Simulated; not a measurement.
# SiGePH (singlet): one geometry, many settings at a displaced geometry (v1)

Aim: run SiGePH (singlet) at one geometry under a spread of methods and options, and see what each costs and gives.

Computed with an electronic-structure code, Gaussian basis. Level: the settings change from run to run.

19 further runs of the same task are left out: 8 that didn't finish, 11 set aside as unsound or not needed. Runs told in other sessions of the task aren't counted.

## Step 1: What is computed

The geometry is a PBE0/def2-TZVP stationary point (not a proven minimum) with its atoms shifted at random (size 0.040 Å). No spin-orbit coupling is included. The filled d shell of Ge may be among the frozen orbitals whatever the setting's name suggests.

4 atoms, charge 0, spin multiplicity 1.

Atoms are counted from 1 here; the program's logs count them from 0.

Bond lengths: P1–Ge2 2.227 Å, P1–Si3 2.074 Å, P1–H4 1.394 Å, Ge2–Si3 2.511 Å. Angles: Ge2–P1–Si3 71.3°, Ge2–P1–H4 146.1°, Si3–P1–H4 142.5°, P1–Ge2–Si3 51.5°, P1–Si3–Ge2 57.2°.

## Step 2: CISD/STO-3G

Input file in.yaml:

```yaml
crystal:
  periodic: [false, false, false]
  atoms:
    - {symbol: P, position_ang: [-0.009096, 1.038345, 0.956228]}
    - {symbol: Ge, position_ang: [-0.009929, -0.091505, -0.963196]}
    - {symbol: Si, position_ang: [0.038035, -0.990774, 1.380655]}
    - {symbol: H, position_ang: [-0.064742, 2.293686, 1.559766]}
basis:
  gaussian: {orbitals: STO-3G}
correlation: {active_space: {ras: {orbitals: [7, 0, 6], electrons: 14, max_holes: 2, max_particles: 2}, fixed_orbitals: true}}
scf: {lower_state_search: full}
output: {forces: true}
```

Command:

```sh
> dft run in.yaml --threads 1 --pin off --events-out ev --progress --plain --max-ram 2393MiB
```

Standard output:

```text
Functional definition: HF
  name "HF"
  cite "Fock, Z. Phys. 61, 126 (1930) doi:10.1007/BF01340294"
  parent pbe
  exchange = exact_x
  correlation = 0
379 factors; integrals over basis functions are off by at most 2.7e-5 eV
mean field evaluation 1: about -72782.5034 eV, gradient 8.2e0 eV
mean field evaluation 2: about -72782.5248 eV, gradient 8.2e0 eV
mean field evaluation 4: about -72782.9529 eV, gradient 1.0e0 eV
mean field evaluation 8: about -72782.9668 eV, gradient 3.2e-3 eV
mean field -72782.96678201 eV, -2674.7246951719 hartree, gradient 2.8e-6 eV, S^2 0.000000; 1 other end points of the search recorded, 0 dependent functions left out
reference -72782.96678201 eV, -2674.7246951719 hartree; 31, 31 occupied and 6, 6 virtual orbitals, 379 factors
state -72785.70311999 eV, -2674.8252537381 hartree
the calculation of the forces begins
mean field evaluation 16: about -72782.9668 eV, gradient 2.8e-6 eV
Total energy: -72785.70311999 eV, -2674.8252537381 hartree
Atom 0 at    -0.009096     1.038345     0.956228 Å, force    -0.041720    -0.035145    -1.574584 eV/Å
Atom 1 at    -0.009929    -0.091505    -0.963196 Å, force     0.021806     0.639816     2.629717 eV/Å
Atom 2 at     0.038035    -0.990774     1.380655 Å, force    -0.002973    -0.223649    -0.835080 eV/Å
Atom 3 at    -0.064742     2.293686     1.559766 Å, force     0.022888    -0.381022    -0.220053 eV/Å
Dipole moment:    -0.004344     0.166792     0.259457 e Å
```

It took 1.2 s on 1 thread of Arm Neoverse N1, shared host.

From the report: 2,479 determinants.

## Step 3: HF/def2-SVP

Input file in.yaml:

```yaml
crystal:
  periodic: [false, false, false]
  atoms:
    - {symbol: P, position_ang: [-0.009096, 1.038345, 0.956228]}
    - {symbol: Ge, position_ang: [-0.009929, -0.091505, -0.963196]}
    - {symbol: Si, position_ang: [0.038035, -0.990774, 1.380655]}
    - {symbol: H, position_ang: [-0.064742, 2.293686, 1.559766]}
basis:
  gaussian: {orbitals: def2-SVP}
magnetization: {spin_polarized: true, initial_magnetization: 0}
hamiltonian: {xc: hf}
output: {orbitals: {seedname: orbitals}}
```

Same command.

Standard output:

```text
Functional definition: HF
  name "HF"
  cite "Fock, Z. Phys. 61, 126 (1930) doi:10.1007/BF01340294"
  parent pbe
  exchange = exact_x
  correlation = 0
690 factors; integrals over basis functions are off by at most 1.1e-3 eV
mean field evaluation 1: about -73608.8725 eV, gradient 6.6e0 eV
mean field evaluation 2: about -73608.8797 eV, gradient 6.6e0 eV
mean field evaluation 4: about -73609.4492 eV, gradient 1.1e0 eV
mean field evaluation 8: about -73609.4626 eV, gradient 2.7e-3 eV
mean field evaluation 16: about -73609.4005 eV, gradient 5.0e-1 eV
mean field evaluation 32: about -73601.8969 eV, gradient 9.9e0 eV
mean field evaluation 64: about -73607.0872 eV, gradient 8.2e0 eV
mean field -73609.46262172 eV, -2705.0978570623 hartree, gradient 1.7e-5 eV, S^2 0.000000; 0 other end points of the search recorded, 0 dependent functions left out
reference -73609.46262172 eV, -2705.0978570623 hartree; 31, 31 occupied and 42, 42 virtual orbitals, 690 factors
Total energy: -73609.46262172 eV, -2705.0978570623 hartree
```

Wall time 6.5 s (1 thread of Arm Neoverse N1, shared host).

From the report: ⟨S²⟩ of the determinant 0.000 (pure singlet: 0.00).

## Step 4: CCSD on RHF/cc-pVDZ

Changes to in.yaml since step 3:

```diff
@@ -8,5 +8,5 @@
 basis:
-  gaussian: {orbitals: def2-SVP}
-magnetization: {spin_polarized: true, initial_magnetization: 0}
-hamiltonian: {xc: hf}
-output: {orbitals: {seedname: orbitals}}
+  gaussian: {orbitals: cc-pVDZ, point_charges: [{charge: -0.50, position_ang: [4.145, -0.148, 0.970]}]}
+magnetization: {spin_polarized: false}
+correlation: {method: ccsd, electrons: outside_noble_gas}
+output: {forces: true}
```

The command is unchanged.

Standard output, shortened:

```text
Functional definition: HF
  name "HF"
  cite "Fock, Z. Phys. 61, 126 (1930) doi:10.1007/BF01340294"
  parent pbe
[...]
749 factors; integrals over basis functions are off by at most 1.3e-3 eV
[...]
mean field -73621.37161968 eV, -2705.5355046651 hartree, gradient 3.1e-6 eV, S^2 0.000000; 0 other end points of the search recorded, 0 dependent functions left out
24 core orbitals not correlated: weight in the atoms' cores, before any rotation towards them, 1.000 or more for the frozen orbitals, at most 0.000 for the correlated occupied ones
reference -73621.37161968 eV, -2705.5355046651 hartree; 7, 7 occupied and 37, 37 virtual orbitals, 749 factors
second order -7.49666311 eV of doubles, -0.00000000 eV of singles
cycle   1  -8.01074373 eV  change   -5.1e-1 eV  update   1.0e-1
[...]
cycle  13  -8.41344648 eV  change   -1.4e-6 eV  update   1.7e-6
[...]
Total energy: -73629.78506615 eV, -2705.8446931203 hartree
Atom 0 at    -0.009096     1.038345     0.956228 Å, force    -0.105371     1.219743    -0.567040 eV/Å
Atom 1 at    -0.009929    -0.091505    -0.963196 Å, force     0.043860     0.133513    -0.685729 eV/Å
Atom 2 at     0.038035    -0.990774     1.380655 Å, force     0.086288    -1.938035     0.946093 eV/Å
Atom 3 at    -0.064742     2.293686     1.559766 Å, force     0.026590     0.586283     0.321003 eV/Å
Dipole moment:     0.150051     0.208497     0.039319 e Å
```

It took 6.5 s on 1 thread of Arm Neoverse N1, shared host.

From the report: correlation -8.4134 eV; T1 0.020; largest double amplitude 0.08.

## Step 5: HF/6-31G

Changes to in.yaml since step 4:

```diff
@@ -8,5 +8,5 @@
 basis:
-  gaussian: {orbitals: cc-pVDZ, point_charges: [{charge: -0.50, position_ang: [4.145, -0.148, 0.970]}]}
+  gaussian: {orbitals: 6-31G}
 magnetization: {spin_polarized: false}
-correlation: {method: ccsd, electrons: outside_noble_gas}
-output: {forces: true}
+hamiltonian: {xc: hf, pseudopotentials: {relativity: scalar}}
+output: {orbitals: {seedname: orbitals}}
```

Same command.

Standard output:

```text
Functional definition: HF
  name "HF"
  cite "Fock, Z. Phys. 61, 126 (1930) doi:10.1007/BF01340294"
  parent pbe
  exchange = exact_x
  correlation = 0
571 factors; integrals over basis functions are off by at most 2.3e-4 eV
mean field evaluation 1: about -74116.9340 eV, gradient 8.9e0 eV
mean field evaluation 2: about -74117.0523 eV, gradient 9.0e0 eV
mean field evaluation 4: about -74117.4342 eV, gradient 8.2e-1 eV
mean field evaluation 8: about -74117.4420 eV, gradient 3.4e-4 eV
mean field -74117.44195266 eV, -2723.7657531536 hartree, gradient 1.6e-5 eV, S^2 0.000000; 0 other end points of the search recorded, 0 dependent functions left out
reference -74117.44195266 eV, -2723.7657531536 hartree; 31, 31 occupied and 26, 26 virtual orbitals, 571 factors
Total energy: -74117.44195266 eV, -2723.7657531536 hartree
Relativity: scalar
```

It took 1.2 s on 1 thread of Arm Neoverse N1, shared host.

## Step 6: HF/cc-pVDZ

Changes to in.yaml since step 5:

```diff
@@ -8,5 +8,5 @@
 basis:
-  gaussian: {orbitals: 6-31G}
+  gaussian: {orbitals: cc-pVDZ}
 magnetization: {spin_polarized: false}
-hamiltonian: {xc: hf, pseudopotentials: {relativity: scalar}}
-output: {orbitals: {seedname: orbitals}}
+hamiltonian: {xc: hf}
+output: {forces: true, orbitals: {seedname: orbitals}}
```

The command is unchanged.

Standard output, shortened:

```text
Functional definition: HF
  name "HF"
  cite "Fock, Z. Phys. 61, 126 (1930) doi:10.1007/BF01340294"
  parent pbe
[...]
749 factors; integrals over basis functions are off by at most 1.3e-3 eV
[...]
mean field -73621.29025655 eV, -2705.5325146255 hartree, gradient 2.3e-5 eV, S^2 0.000000; 0 other end points of the search recorded, 0 dependent functions left out
[...]
reference -73621.29025655 eV, -2705.5325146255 hartree; 31, 31 occupied and 37, 37 virtual orbitals, 749 factors
Total energy: -73621.29025655 eV, -2705.5325146255 hartree
Atom 0 at    -0.009096     1.038345     0.956228 Å, force    -0.038217     1.016816    -0.622813 eV/Å
Atom 1 at    -0.009929    -0.091505    -0.963196 Å, force    -0.004123     0.229462    -0.351064 eV/Å
Atom 2 at     0.038035    -0.990774     1.380655 Å, force     0.044919    -1.545935     0.771790 eV/Å
Atom 3 at    -0.064742     2.293686     1.559766 Å, force    -0.002579     0.299657     0.202087 eV/Å
Dipole moment:    -0.010475     0.229355    -0.009118 e Å
```

It took 2.8 s on 1 thread of Arm Neoverse N1, shared host.

## Step 7: CCSDT(Q) on RHF/6-31G

Changes to in.yaml since step 6:

```diff
@@ -8,5 +8,4 @@
 basis:
-  gaussian: {orbitals: cc-pVDZ}
+  gaussian: {orbitals: 6-31G}
 magnetization: {spin_polarized: false}
-hamiltonian: {xc: hf}
-output: {forces: true, orbitals: {seedname: orbitals}}
+correlation: {method: ccsdt_q, electrons: outside_noble_gas}
```

The command is unchanged.

Standard output, shortened:

```text
Functional definition: HF
  name "HF"
  cite "Fock, Z. Phys. 61, 126 (1930) doi:10.1007/BF01340294"
  parent pbe
[...]
1029 factors; integrals over basis functions are off by at most 1.5e-7 eV
[...]
mean field -73609.85150515 eV, -2705.1121482650 hartree, gradient 2.2e-6 eV, S^2 0.000000; 0 other end points of the search recorded, 0 dependent functions left out
24 core orbitals not correlated: weight in the atoms' cores, before any rotation towards them, 0.999 or more for the frozen orbitals, at most 0.001 for the correlated occupied ones
reference -73609.85150515 eV, -2705.1121482650 hartree; 7, 7 occupied and 26, 26 virtual orbitals, 1029 factors
second order -4.04923504 eV of doubles, -0.00000000 eV of singles
cycle   1  -4.44127019 eV  change   -3.9e-1 eV  update   1.2e-1
[...]
cycle  16  -4.98544694 eV  change    1.4e-6 eV  update   8.2e-7
perturbative correction -0.01667645 eV, -0.0006128482 hartree
Total energy: -73614.85362854 eV, -2705.2959729089 hartree
```

Run time: 18 s. Hardware: 1 thread of Arm Neoverse N1, shared host.

From the report: correlation -5.0021 eV; T1 0.023; largest double amplitude 0.09.

## Step 8: HF/cc-pVDZ

Changes to in.yaml since step 7:

```diff
@@ -8,4 +8,5 @@
 basis:
-  gaussian: {orbitals: 6-31G}
+  gaussian: {orbitals: cc-pVDZ}
 magnetization: {spin_polarized: false}
-correlation: {method: ccsdt_q, electrons: outside_noble_gas}
+hamiltonian: {xc: hf}
+output: {orbitals: {seedname: orbitals}}
```

The command is unchanged.

Standard output:

```text
Functional definition: HF
  name "HF"
  cite "Fock, Z. Phys. 61, 126 (1930) doi:10.1007/BF01340294"
  parent pbe
  exchange = exact_x
  correlation = 0
749 factors; integrals over basis functions are off by at most 1.3e-3 eV
mean field evaluation 1: about -73620.6650 eV, gradient 9.6e0 eV
mean field evaluation 2: about -73620.6727 eV, gradient 9.7e0 eV
mean field evaluation 4: about -73621.2713 eV, gradient 1.7e0 eV
mean field evaluation 8: about -73621.2903 eV, gradient 5.0e-4 eV
mean field -73621.29025655 eV, -2705.5325146255 hartree, gradient 2.3e-5 eV, S^2 0.000000; 0 other end points of the search recorded, 0 dependent functions left out
reference -73621.29025655 eV, -2705.5325146255 hartree; 31, 31 occupied and 37, 37 virtual orbitals, 749 factors
Total energy: -73621.29025655 eV, -2705.5325146255 hartree
```

Run time: 1.9 s. Hardware: 1 thread of Arm Neoverse N1, shared host.

## Step 9: CCSD(T) on RHF/cc-pVDZ

Changes to in.yaml since step 8:

```diff
@@ -10,3 +10,4 @@
 magnetization: {spin_polarized: false}
-hamiltonian: {xc: hf}
-output: {orbitals: {seedname: orbitals}}
+correlation: {method: ccsd_t, electrons: outside_noble_gas}
+scf: {lower_state_search: off}
+output: {forces: true}
```

The command is unchanged.

Standard output, shortened:

```text
Functional definition: HF
  name "HF"
  cite "Fock, Z. Phys. 61, 126 (1930) doi:10.1007/BF01340294"
  parent pbe
[...]
749 factors; integrals over basis functions are off by at most 1.3e-3 eV
[...]
mean field -73621.29025655 eV, -2705.5325146255 hartree, gradient 1.4e-6 eV, S^2 0.000000; 0 other end points of the search recorded, 0 dependent functions left out
24 core orbitals not correlated: weight in the atoms' cores, before any rotation towards them, 1.000 or more for the frozen orbitals, at most 0.000 for the correlated occupied ones
reference -73621.29025655 eV, -2705.5325146255 hartree; 7, 7 occupied and 37, 37 virtual orbitals, 749 factors
second order -7.50527441 eV of doubles, -0.00000000 eV of singles
cycle   1  -8.01824548 eV  change   -5.1e-1 eV  update   1.0e-1
[...]
cycle  13  -8.42128937 eV  change   -1.6e-6 eV  update   2.0e-6
perturbative correction -0.45203299 eV, -0.0166119061 hartree
[...]
Total energy: -73630.16357892 eV, -2705.8586032079 hartree
Atom 0 at    -0.009096     1.038345     0.956228 Å, force    -0.038135     1.401898    -0.480739 eV/Å
Atom 1 at    -0.009929    -0.091505    -0.963196 Å, force    -0.007578     0.069592    -0.953251 eV/Å
Atom 2 at     0.038035    -0.990774     1.380655 Å, force     0.062008    -2.136081     1.070575 eV/Å
Atom 3 at    -0.064742     2.293686     1.559766 Å, force    -0.016295     0.664591     0.363416 eV/Å
Dipole moment:    -0.009064     0.235197     0.002508 e Å
Checks for a lower state left out: starts, cluster_reference, orbital_swaps, neighbouring_geometries, increment
```

It took 7 s on 1 thread of Arm Neoverse N1, shared host.

From the report: correlation -8.8733 eV; T1 0.020; largest double amplitude 0.08.

## Step 10: CCSD/cc-pVDZ

Changes to in.yaml since step 9:

```diff
@@ -10,4 +10,4 @@
 magnetization: {spin_polarized: false}
-correlation: {method: ccsd_t, electrons: outside_noble_gas}
-scf: {lower_state_search: off}
+hamiltonian: {xc: {name: r2SCAN}}
+correlation: {method: ccsd, electrons: outside_noble_gas, diis_vectors: 2}
 output: {forces: true}
```

Launched as before.

Standard output, shortened:

```text
Functional definition: r2SCAN
  name "r2SCAN"
  cite "Furness, Kaplan, Ning, Perdew & Sun, J. Phys. Chem. Lett. 11, 8208 (2020) doi:10.1021/acs.jpclett.0c02405"
  cite "Furness, Kaplan, Ning, Perdew & Sun, J. Phys. Chem. Lett. 11, 9248 (2020) doi:10.1021/acs.jpclett.0c03077"
  parent r2scan
[...]
749 factors; integrals over basis functions are off by at most 1.3e-3 eV
[...]
mean field -73696.79885904 eV, -2708.3074045854 hartree, gradient 2.6e-6 eV, S^2 0.000000; 0 other end points of the search recorded, 0 dependent functions left out
24 core orbitals not correlated: weight in the atoms' cores, before any rotation towards them, 0.999 or more for the frozen orbitals, at most 0.000 for the correlated occupied ones
reference -73620.57441412 eV, -2705.5062079011 hartree; 7, 7 occupied and 37, 37 virtual orbitals, 749 factors
second order -8.03914867 eV of doubles, -0.31177994 eV of singles
cycle   1  -8.41433749 eV  change   -7.0e-2 eV  update   1.0e-1
[...]
cycle  12  -8.81813955 eV  change    2.9e-7 eV  update   5.7e-6
[...]
Total energy: -73629.39255367 eV, -2705.8302685525 hartree
Atom 0 at    -0.009096     1.038345     0.956228 Å, force    -0.036590     1.265452    -0.510794 eV/Å
Atom 1 at    -0.009929    -0.091505    -0.963196 Å, force    -0.006705     0.110076    -0.784970 eV/Å
Atom 2 at     0.038035    -0.990774     1.380655 Å, force     0.056678    -1.952626     0.975884 eV/Å
Atom 3 at    -0.064742     2.293686     1.559766 Å, force    -0.013383     0.577097     0.319879 eV/Å
Dipole moment:    -0.009319     0.225427    -0.003516 e Å
```

Run time: 22 s. Hardware: 1 thread of Arm Neoverse N1, shared host.

From the report: correlation -8.8181 eV; T1 0.016; largest double amplitude 0.08. The orbitals are Kohn-Sham ones, so correlation energy and T1 don't compare with those on Hartree-Fock orbitals.

## Step 11: All runs side by side

Where basis and cores are those of an earlier RCCSDT(Q)/cc-pVDZ run (-73630.2387 eV), and the records show the same count of frozen orbitals and kind of state, the miss against it is given; a blank cell means that this couldn't be shown.

```
                                      level         correlated  functions  energy (eV)  from RCCSDT(Q) (meV)   time
                                CISD/STO-3G  outside noble gas         37  -72785.7031                        1.2 s
                                HF/def2-SVP                            73  -73609.4626                        6.5 s
CCSD on RHF/cc-pVDZ (beside a point charge)  outside noble gas         68  -73629.7851                        6.5 s
                  HF/6-31G (relativity set)                            57  -74117.4420                        1.2 s
                                 HF/cc-pVDZ                            68  -73621.2903                8948.4  2.8 s
                      CCSDT(Q) on RHF/6-31G  outside noble gas         57  -73614.8536                         18 s
                                 HF/cc-pVDZ                            68  -73621.2903                8948.4  1.9 s
                     CCSD(T) on RHF/cc-pVDZ  outside noble gas         68  -73630.1636                  75.1    7 s
          CCSD/cc-pVDZ (on r2SCAN orbitals)  outside noble gas         68  -73629.3926                 846.2   22 s
```

## Step 12: What came out

| quantity | value |
| --- | --- |
| runs | 9 |
| quickest | CISD/STO-3G, 1.2 s |
| slowest | CCSD/cc-pVDZ (on r2SCAN orbitals), 22 s |

In words: Total energies in different bases, with other cores or another treatment of relativity can't be set against each other. «valence» and «outside noble gas» are the program's key words; the logs give how many orbitals each freezes, and for Ga to Kr the 3d shell needn't follow the word's plain sense. CCSD/cc-pVDZ (on r2SCAN orbitals) took 18 times as long as CISD/STO-3G; the jobs differ in more than the method. Among the correlated runs with a miss given, it spans +75 to +846 meV. Hartree-Fock, CASSCF and CASCI lack dynamic correlation by design. Cores frozen from Kohn-Sham orbitals shift the total energy.
